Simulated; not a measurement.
**Ge2P (doublet): one geometry, many settings at a displaced geometry (v2)**

What do other methods and options give for Ge2P (doublet) at this geometry, and how long do they take?

Computed with an electronic-structure code, Gaussian basis. Level: the settings change from run to run.

28 further runs of the same task are left out: 15 that didn't finish, 13 set aside as unsound or not needed. Runs told in other sessions of the task aren't counted.

**1. The geometry**

The geometry is a PBE0/def2-TZVP stationary point (not a proven minimum) with its atoms shifted at random (size 0.100 Å). No spin-orbit coupling is included. The filled d shell of Ge may be among the frozen orbitals whatever the setting's name suggests.

3 atoms, charge 0, spin multiplicity 2.

Atoms are counted from 1 here; the program's logs count them from 0.

Bond lengths: Ge1–Ge2 2.623 Å, Ge1–P3 2.245 Å, Ge2–P3 2.249 Å. Angles: Ge2–Ge1–P3 54.4°, Ge1–Ge2–P3 54.2°, Ge1–P3–Ge2 71.4°.

**2. HF (UHF)/STO-3G**

Input file in.yaml:

```yaml
crystal:
  periodic: [false, false, false]
  atoms:
    - {symbol: Ge, position_ang: [0.083459, 0.316439, 1.309510]}
    - {symbol: Ge, position_ang: [-0.081415, 0.324813, -1.308672]}
    - {symbol: P, position_ang: [-0.004794, -1.503873, -0.001965]}
basis:
  gaussian: {orbitals: STO-3G}
magnetization: {spin_polarized: true, initial_magnetization: 1}
hamiltonian: {xc: hf}
output: {orbitals: {seedname: orbitals}}
```

Started as:

```sh
$ dft run in.yaml --threads 1 --pin off --events-out ev --progress --plain --max-ram 2393MiB
```

Standard output:

```text
Functional definition: HF
  name "HF"
  cite "Fock, Z. Phys. 61, 126 (1930) doi:10.1007/BF01340294"
  parent pbe
  exchange = exact_x
  correlation = 0
445 factors; integrals over basis functions are off by at most 2.1e-5 eV
mean field evaluation 1: about -120826.9991 eV, gradient 6.2e0 eV
mean field evaluation 2: about -120827.0160 eV, gradient 6.2e0 eV
mean field evaluation 4: about -120827.4323 eV, gradient 1.0e0 eV
mean field evaluation 8: about -120827.4807 eV, gradient 3.4e-1 eV
mean field evaluation 16: about -120827.6345 eV, gradient 3.0e-5 eV
mean field evaluation 32: about -120826.6026 eV, gradient 4.9e0 eV
mean field evaluation 64: about -120824.7463 eV, gradient 6.2e0 eV
mean field evaluation 96: about -120823.6006 eV, gradient 6.8e0 eV
mean field evaluation 128: about -120827.4160 eV, gradient 1.1e0 eV
mean field evaluation 160: about -120826.0714 eV, gradient 1.3e0 eV
mean field -120827.63450035 eV, -4440.3336679757 hartree, gradient 3.0e-5 eV, S^2 1.115159; 4 other end points of the search recorded, 0 dependent functions left out
reference -120827.63450035 eV, -4440.3336679757 hartree; 40, 39 occupied and 5, 6 virtual orbitals, 445 factors
Total energy: -120827.63450035 eV, -4440.3336679757 hartree
```

It took 5.5 s on 1 thread of Arm Neoverse V1, shared host.

From the report: ⟨S²⟩ of the determinant 1.115 (pure doublet: 0.75).

**3. CASCI(11,8)/STO-3G**

Input file in.yaml:

```yaml
crystal:
  periodic: [false, false, false]
  atoms:
    - {symbol: Ge, position_ang: [0.083459, 0.316439, 1.309510]}
    - {symbol: Ge, position_ang: [-0.081415, 0.324813, -1.308672]}
    - {symbol: P, position_ang: [-0.004794, -1.503873, -0.001965]}
basis:
  gaussian: {orbitals: STO-3G}
magnetization: {spin_polarized: false, initial_magnetization: 1}
hamiltonian: {pseudopotentials: {relativity: none}}
correlation: {active_space: {window: {electrons: 11, orbitals: 8}, fixed_orbitals: true, states: [{multiplicity: 2, weights: [0.5, 1]}, {multiplicity: 4, weights: [1]}], root: 0}}
output: {forces: true}
```

Same command.

Standard output, shortened:

```text
Functional definition: HF
  name "HF"
  cite "Fock, Z. Phys. 61, 126 (1930) doi:10.1007/BF01340294"
  parent pbe
[...]
632 factors; integrals over basis functions are off by at most 3.5e-8 eV
[...]
mean field -120827.39053801 eV, -4440.3247025250 hartree, gradient 3.8e-6 eV, S^2 0.750000; 6 other end points of the search recorded, 0 dependent functions left out
reference -120827.39053801 eV, -4440.3247025250 hartree; 40, 39 occupied and 5, 6 virtual orbitals, 632 factors
state -120828.79844242 eV, -4440.3764420576 hartree
state -120827.42088553 eV, -4440.3258177759 hartree
state -120826.85549177 eV, -4440.3050399383 hartree
[...]
Total energy: -120828.79844242 eV, -4440.3764420576 hartree
Atom 0 at     0.083459     0.316439     1.309510 Å, force    -0.197273    -1.692020    -3.048759 eV/Å
Atom 1 at    -0.081415     0.324813    -1.308672 Å, force     0.187032    -1.726018     3.054680 eV/Å
Atom 2 at    -0.004794    -1.503873    -0.001965 Å, force     0.010242     3.418038    -0.005921 eV/Å
Dipole moment:    -0.000536    -0.139017    -0.001659 e Å
```

Run time: 4.7 s. Hardware: 1 thread of Arm Neoverse V1, shared host.

From the report: 790 determinants; active occupations (of the averaged states) 1.99, 1.98, 1.88, 1.84, 1.41, 1.31, 0.38, 0.22.

**4. MP2 on ROHF/cc-pVDZ**

Input file in.yaml:

```yaml
crystal:
  periodic: [false, false, false]
  atoms:
    - {symbol: Ge, position_ang: [0.083459, 0.316439, 1.309510]}
    - {symbol: Ge, position_ang: [-0.081415, 0.324813, -1.308672]}
    - {symbol: P, position_ang: [-0.004794, -1.503873, -0.001965]}
basis:
  gaussian: {orbitals: cc-pVDZ, fitting: {mean_field: def2-universal-jkfit}}
magnetization: {spin_polarized: false, initial_magnetization: 1}
correlation: {method: mp2, electrons: outside_noble_gas}
output: {forces: true}
```

Launched as before.

Standard output, shortened:

```text
Functional definition: HF
  name "HF"
  cite "Fock, Z. Phys. 61, 126 (1930) doi:10.1007/BF01340294"
  parent pbe
[...]
660 factors; integrals over basis functions are off by at most 9.4e-3 eV
[...]
mean field -122217.31732914 eV, -4491.4035699729 hartree, gradient 1.7e-6 eV, S^2 0.750000; 4 other end points of the search recorded, 0 dependent functions left out
[...]
33 core orbitals not correlated: weight in the atoms' cores, before any rotation towards them, 0.999 or more for the frozen orbitals, at most 0.001 for the correlated occupied ones
reference -122217.31732914 eV, -4491.4035699729 hartree; 7, 6 occupied and 32, 33 virtual orbitals, 660 factors
second order -7.02613541 eV of doubles, -0.06133174 eV of singles
[...]
Total energy: -122224.40479629 eV, -4491.6640295864 hartree
Atom 0 at     0.083459     0.316439     1.309510 Å, force     0.018752     0.236302     0.286087 eV/Å
Atom 1 at    -0.081415     0.324813    -1.308672 Å, force    -0.015855     0.205081    -0.261852 eV/Å
Atom 2 at    -0.004794    -1.503873    -0.001965 Å, force    -0.002897    -0.441383    -0.024235 eV/Å
Dipole moment:     0.000281     0.116025    -0.001252 e Å
```

Run time: 23 s. Hardware: 1 thread of Arm Neoverse V1, shared host.

**5. CISD/cc-pVDZ**

Input file in.yaml:

```yaml
crystal:
  periodic: [false, false, false]
  atoms:
    - {symbol: Ge, position_ang: [0.083459, 0.316439, 1.309510]}
    - {symbol: Ge, position_ang: [-0.081415, 0.324813, -1.308672]}
    - {symbol: P, position_ang: [-0.004794, -1.503873, -0.001965]}
basis:
  gaussian: {orbitals: cc-pVDZ}
magnetization: {spin_polarized: false, initial_magnetization: 1}
correlation: {active_space: {ras: {orbitals: [6, 1, 32], electrons: 13, max_holes: 2, max_particles: 2}, fixed_orbitals: true}}
scf: {lower_state_search: off}
output: {forces: true}
```

The command is unchanged.

Standard output, shortened:

```text
Functional definition: HF
  name "HF"
  cite "Fock, Z. Phys. 61, 126 (1930) doi:10.1007/BF01340294"
  parent pbe
[...]
850 factors; integrals over basis functions are off by at most 8.3e-4 eV
[...]
mean field -122217.32122644 eV, -4491.4037131961 hartree, gradient 1.4e-6 eV, S^2 0.750000; 0 other end points of the search recorded, 0 dependent functions left out
reference -122217.32122644 eV, -4491.4037131961 hartree; 40, 39 occupied and 32, 33 virtual orbitals, 850 factors
state -122224.13237063 eV, -4491.6540181283 hartree
[...]
Total energy: -122224.13237063 eV, -4491.6540181283 hartree
Atom 0 at     0.083459     0.316439     1.309510 Å, force     0.012080     0.013301     0.191137 eV/Å
Atom 1 at    -0.081415     0.324813    -1.308672 Å, force    -0.010824    -0.013323    -0.171202 eV/Å
Atom 2 at    -0.004794    -1.503873    -0.001965 Å, force    -0.001255     0.000022    -0.019935 eV/Å
Dipole moment:     0.000461     0.164269    -0.000781 e Å
Checks for a lower state left out: starts, cluster_reference, orbital_swaps, neighbouring_geometries, increment
```

Run time: 13 s. Hardware: 1 thread of Arm Neoverse V1, shared host; peak memory 0.26 GiB.

From the report: 50,096 determinants.

**6. MP2 on ROHF/cc-pVDZ**

Edit in.yaml of step 5 so:

```diff
@@ -9,3 +9,4 @@
 magnetization: {spin_polarized: false, initial_magnetization: 1}
-correlation: {active_space: {ras: {orbitals: [6, 1, 32], electrons: 13, max_holes: 2, max_particles: 2}, fixed_orbitals: true}}
+correlation: {method: mp2, electrons: outside_noble_gas}
+accuracy: high
 scf: {lower_state_search: off}
```

Same command.

Standard output, shortened:

```text
Functional definition: HF
  name "HF"
  cite "Fock, Z. Phys. 61, 126 (1930) doi:10.1007/BF01340294"
  parent pbe
[...]
1487 factors; integrals over basis functions are off by at most 4.4e-9 eV
[...]
mean field -122217.32140445 eV, -4491.4037197378 hartree, gradient 1.7e-8 eV, S^2 0.750000; 0 other end points of the search recorded, 0 dependent functions left out
33 core orbitals not correlated: weight in the atoms' cores, before any rotation towards them, 0.999 or more for the frozen orbitals, at most 0.001 for the correlated occupied ones
reference -122217.32140445 eV, -4491.4037197378 hartree; 7, 6 occupied and 32, 33 virtual orbitals, 1487 factors
second order -7.02586164 eV of doubles, -0.06133586 eV of singles
[...]
Total energy: -122224.40860196 eV, -4491.6641694422 hartree
Atom 0 at     0.083459     0.316439     1.309510 Å, force     0.018755     0.236241     0.286139 eV/Å
Atom 1 at    -0.081415     0.324813    -1.308672 Å, force    -0.015859     0.205018    -0.261902 eV/Å
Atom 2 at    -0.004794    -1.503873    -0.001965 Å, force    -0.002897    -0.441259    -0.024237 eV/Å
Dipole moment:     0.000281     0.115991    -0.001252 e Å
Checks for a lower state left out: starts, cluster_reference, orbital_swaps, neighbouring_geometries, increment
```

It took 17 s on 1 thread of Arm Neoverse V1, shared host; peak memory 0.32 GiB.

**7. CCSD on ROHF/cc-pVDZ**

Edit in.yaml of step 6 so:

```diff
@@ -9,5 +9,3 @@
 magnetization: {spin_polarized: false, initial_magnetization: 1}
-correlation: {method: mp2, electrons: outside_noble_gas}
-accuracy: high
-scf: {lower_state_search: off}
+correlation: {method: ccsd, electrons: outside_noble_gas}
 output: {forces: true}
```

Same command.

Standard output, shortened:

```text
Functional definition: HF
  name "HF"
  cite "Fock, Z. Phys. 61, 126 (1930) doi:10.1007/BF01340294"
  parent pbe
[...]
850 factors; integrals over basis functions are off by at most 8.3e-4 eV
[...]
mean field -122217.32122644 eV, -4491.4037131961 hartree, gradient 1.4e-6 eV, S^2 0.750000; 7 other end points of the search recorded, 0 dependent functions left out
[...]
determinant -122217.32122644 eV, -4491.4037131961 hartree, with singles and doubles -122225.08072997 eV, -4491.6888696910 hartree
determinant -122215.88748695 eV, -4491.3510242414 hartree, with singles and doubles -122223.80120896 eV, -4491.6418481612 hartree
determinant -122215.78873907 eV, -4491.3473953239 hartree, with singles and doubles -122223.18660924 eV, -4491.6192620381 hartree
33 core orbitals not correlated: weight in the atoms' cores, before any rotation towards them, 0.999 or more for the frozen orbitals, at most 0.001 for the correlated occupied ones
reference -122217.32122644 eV, -4491.4037131961 hartree; 7, 6 occupied and 32, 33 virtual orbitals, 850 factors
second order -7.02584311 eV of doubles, -0.06133570 eV of singles
cycle   1  -7.75903630 eV  change    4.7e-4 eV  update   2.7e-3
[...]
cycle  12  -7.75997142 eV  change    1.4e-7 eV  update   6.9e-7
[...]
Total energy: -122225.08119786 eV, -4491.6888868858 hartree
Atom 0 at     0.083459     0.316439     1.309510 Å, force     0.021877     0.165859     0.339179 eV/Å
Atom 1 at    -0.081415     0.324813    -1.308672 Å, force    -0.019565     0.138248    -0.317466 eV/Å
Atom 2 at    -0.004794    -1.503873    -0.001965 Å, force    -0.002312    -0.304107    -0.021714 eV/Å
Dipole moment:     0.000400     0.145903    -0.000835 e Å
```

Run time: 53 s. Hardware: 1 thread of Arm Neoverse V1, shared host; peak memory 0.26 GiB.

From the report: correlation -7.7600 eV; T1 0.027; largest double amplitude 0.10.

**8. CCSD(T)/cc-pVDZ**

Edit in.yaml of step 7 so:

```diff
@@ -8,4 +8,5 @@
   gaussian: {orbitals: cc-pVDZ}
-magnetization: {spin_polarized: false, initial_magnetization: 1}
-correlation: {method: ccsd, electrons: outside_noble_gas}
+magnetization: {spin_polarized: true, initial_magnetization: 1}
+hamiltonian: {xc: {name: B3LYP}}
+correlation: {method: ccsd_t, electrons: outside_noble_gas}
 output: {forces: true}
```

Same command.

Standard output, shortened:

```text
Functional definition: B3LYP
  name "B3LYP"
  cite "Stephens, Devlin, Chabalowski & Frisch, J. Phys. Chem. 98, 11623 (1994) doi:10.1021/j100096a001"
  cite "Becke, Phys. Rev. A 38, 3098 (1988) doi:10.1103/PhysRevA.38.3098"
  cite "Lee, Yang & Parr, Phys. Rev. B 37, 785 (1988) doi:10.1103/PhysRevB.37.785"
  cite "Vosko, Wilk & Nusair, Can. J. Phys. 58, 1200 (1980) doi:10.1139/p80-159"
[...]
850 factors; integrals over basis functions are off by at most 8.3e-4 eV
[...]
mean field -122326.28114947 eV, -4495.4079165115 hartree, gradient 4.6e-6 eV, S^2 0.754303; 2 other end points of the search recorded, 0 dependent functions left out
33 core orbitals not correlated: weight in the atoms' cores, before any rotation towards them, 0.999 or more for the frozen orbitals, at most 0.001 for the correlated occupied ones
reference -122216.61443687 eV, -4491.3777391584 hartree; 7, 6 occupied and 32, 33 virtual orbitals, 850 factors
second order -7.45913925 eV of doubles, -0.31987886 eV of singles
cycle   1  -7.65213436 eV  change    1.2e-1 eV  update   1.1e-1
[...]
cycle  15  -8.04512232 eV  change    2.3e-7 eV  update   7.7e-7
perturbative correction -0.50982399 eV, -0.0187356860 hartree
[...]
Total energy: -122225.16938318 eV, -4491.6921276363 hartree
Atom 0 at     0.083459     0.316439     1.309510 Å, force     0.033191     0.316730     0.511368 eV/Å
Atom 1 at    -0.081415     0.324813    -1.308672 Å, force    -0.029826     0.288132    -0.487765 eV/Å
Atom 2 at    -0.004794    -1.503873    -0.001965 Å, force    -0.003365    -0.604862    -0.023602 eV/Å
Dipole moment:     0.000325     0.123613    -0.000939 e Å
```


From the report: ⟨S²⟩ of the determinant 0.754 (pure doublet: 0.75); correlation -8.5549 eV; T1 0.017; largest double amplitude 0.10. The orbitals are Kohn-Sham ones, so correlation energy and T1 don't compare with those on Hartree-Fock orbitals.

**9. HF (ROHF)/cc-pVDZ**

Input file in.yaml:

```yaml
crystal:
  periodic: [false, false, false]
  atoms:
    - {symbol: Ge, position_ang: [0.083459, 0.316439, 1.309510]}
    - {symbol: Ge, position_ang: [-0.081415, 0.324813, -1.308672]}
    - {symbol: P, position_ang: [-0.004794, -1.503873, -0.001965]}
basis:
  gaussian: {orbitals: cc-pVDZ}
magnetization: {spin_polarized: false, initial_magnetization: 1}
hamiltonian: {xc: hf}
output: {orbitals: {seedname: orbitals}}
```

Same command.

Standard output:

```text
Functional definition: HF
  name "HF"
  cite "Fock, Z. Phys. 61, 126 (1930) doi:10.1007/BF01340294"
  parent pbe
  exchange = exact_x
  correlation = 0
850 factors; integrals over basis functions are off by at most 8.3e-4 eV
mean field evaluation 1: about -122216.2683 eV, gradient 1.4e1 eV
mean field evaluation 2: about -122216.3683 eV, gradient 1.4e1 eV
mean field evaluation 4: about -122217.2855 eV, gradient 1.9e0 eV
mean field evaluation 8: about -122217.3204 eV, gradient 1.6e-1 eV
mean field evaluation 16: about -122216.2575 eV, gradient 6.1e0 eV
mean field evaluation 32: about -122215.9307 eV, gradient 1.3e0 eV
mean field evaluation 64: about -122215.8852 eV, gradient 1.5e-1 eV
mean field -122217.32122644 eV, -4491.4037131961 hartree, gradient 2.4e-5 eV, S^2 0.750000; 0 other end points of the search recorded, 0 dependent functions left out
reference -122217.32122644 eV, -4491.4037131961 hartree; 40, 39 occupied and 32, 33 virtual orbitals, 850 factors
Total energy: -122217.32122644 eV, -4491.4037131961 hartree
```

Wall time 4.1 s (1 thread of Arm Neoverse V1, shared host).

**10. MP2 on UHF/cc-pVDZ**

Edit in.yaml of step 9 so:

```diff
@@ -8,4 +8,4 @@
   gaussian: {orbitals: cc-pVDZ}
-magnetization: {spin_polarized: false, initial_magnetization: 1}
-hamiltonian: {xc: hf}
-output: {orbitals: {seedname: orbitals}}
+magnetization: {spin_polarized: true, initial_magnetization: 1}
+correlation: {method: mp2, electrons: outside_noble_gas}
+output: {forces: true}
```

Same command.

Standard output, shortened:

```text
Functional definition: HF
  name "HF"
  cite "Fock, Z. Phys. 61, 126 (1930) doi:10.1007/BF01340294"
  parent pbe
[...]
850 factors; integrals over basis functions are off by at most 8.3e-4 eV
[...]
mean field -122217.45758996 eV, -4491.4087244629 hartree, gradient 1.9e-6 eV, S^2 0.826644; 10 other end points of the search recorded, 0 dependent functions left out
33 core orbitals not correlated: weight in the atoms' cores, before any rotation towards them, 0.999 or more for the frozen orbitals, at most 0.001 for the correlated occupied ones
reference -122217.45758996 eV, -4491.4087244629 hartree; 7, 6 occupied and 32, 33 virtual orbitals, 850 factors
second order -6.84752063 eV of doubles, -0.00000000 eV of singles
[...]
Total energy: -122224.30511059 eV, -4491.6603662046 hartree
Atom 0 at     0.083459     0.316439     1.309510 Å, force     0.010907    -0.224244     0.184236 eV/Å
Atom 1 at    -0.081415     0.324813    -1.308672 Å, force    -0.011230    -0.249384    -0.166013 eV/Å
Atom 2 at    -0.004794    -1.503873    -0.001965 Å, force     0.000323     0.473628    -0.018223 eV/Å
Dipole moment:     0.000475     0.171500    -0.000916 e Å
```

It took 21 s on 1 thread of Arm Neoverse V1, shared host.

From the report: ⟨S²⟩ of the determinant 0.827 (pure doublet: 0.75).

**11. All runs side by side**

Where basis and cores are those of an earlier UCCSDT(Q)/cc-pVDZ run (-122225.6307 eV), and the records show the same count of frozen orbitals and kind of state, the miss against it is given; a blank cell means that this couldn't be shown.

| level | correlated | functions | energy (eV) | from UCCSDT(Q) (meV) | time |
| --- | --- | --- | --- | --- | --- |
| HF (UHF)/STO-3G |  | 45 | -120827.6345 |  | 5.5 s |
| CASCI(11,8)/STO-3G (lowest root of an average) |  | 45 | -120828.7984 |  | 4.7 s |
| MP2 on ROHF/cc-pVDZ | outside noble gas | 72 | -122224.4048 | 1225.9 | 23 s |
| CISD/cc-pVDZ | outside noble gas | 72 | -122224.1324 | 1498.3 | 13 s |
| MP2 on ROHF/cc-pVDZ | outside noble gas | 72 | -122224.4086 | 1222.1 | 17 s |
| CCSD on ROHF/cc-pVDZ | outside noble gas | 72 | -122225.0812 | 549.5 | 53 s |
| CCSD(T)/cc-pVDZ (on B3LYP orbitals) | outside noble gas | 72 | -122225.1694 | 461.3 | 28 s |
| HF (ROHF)/cc-pVDZ |  | 72 | -122217.3212 | 8309.5 | 4.1 s |
| MP2 on UHF/cc-pVDZ | outside noble gas | 72 | -122224.3051 | 1325.6 | 21 s |

**12. Summary of results**

| quantity | value |
| --- | --- |
| runs | 9 |
| quickest | HF (ROHF)/cc-pVDZ, 4.1 s |
| slowest | CCSD on ROHF/cc-pVDZ, 53 s |

In words: Total energies in different bases, with other cores or another treatment of relativity can't be set against each other. «valence» and «outside noble gas» are the program's key words; the logs give how many orbitals each freezes, and for Ga to Kr the 3d shell needn't follow the word's plain sense. CCSD on ROHF/cc-pVDZ took 13 times as long as HF (ROHF)/cc-pVDZ; the jobs differ in more than the method. Among the correlated runs with a miss given, it spans +461 to +1498 meV. Hartree-Fock, CASSCF and CASCI lack dynamic correlation by design. Cores frozen from Kohn-Sham orbitals shift the total energy.
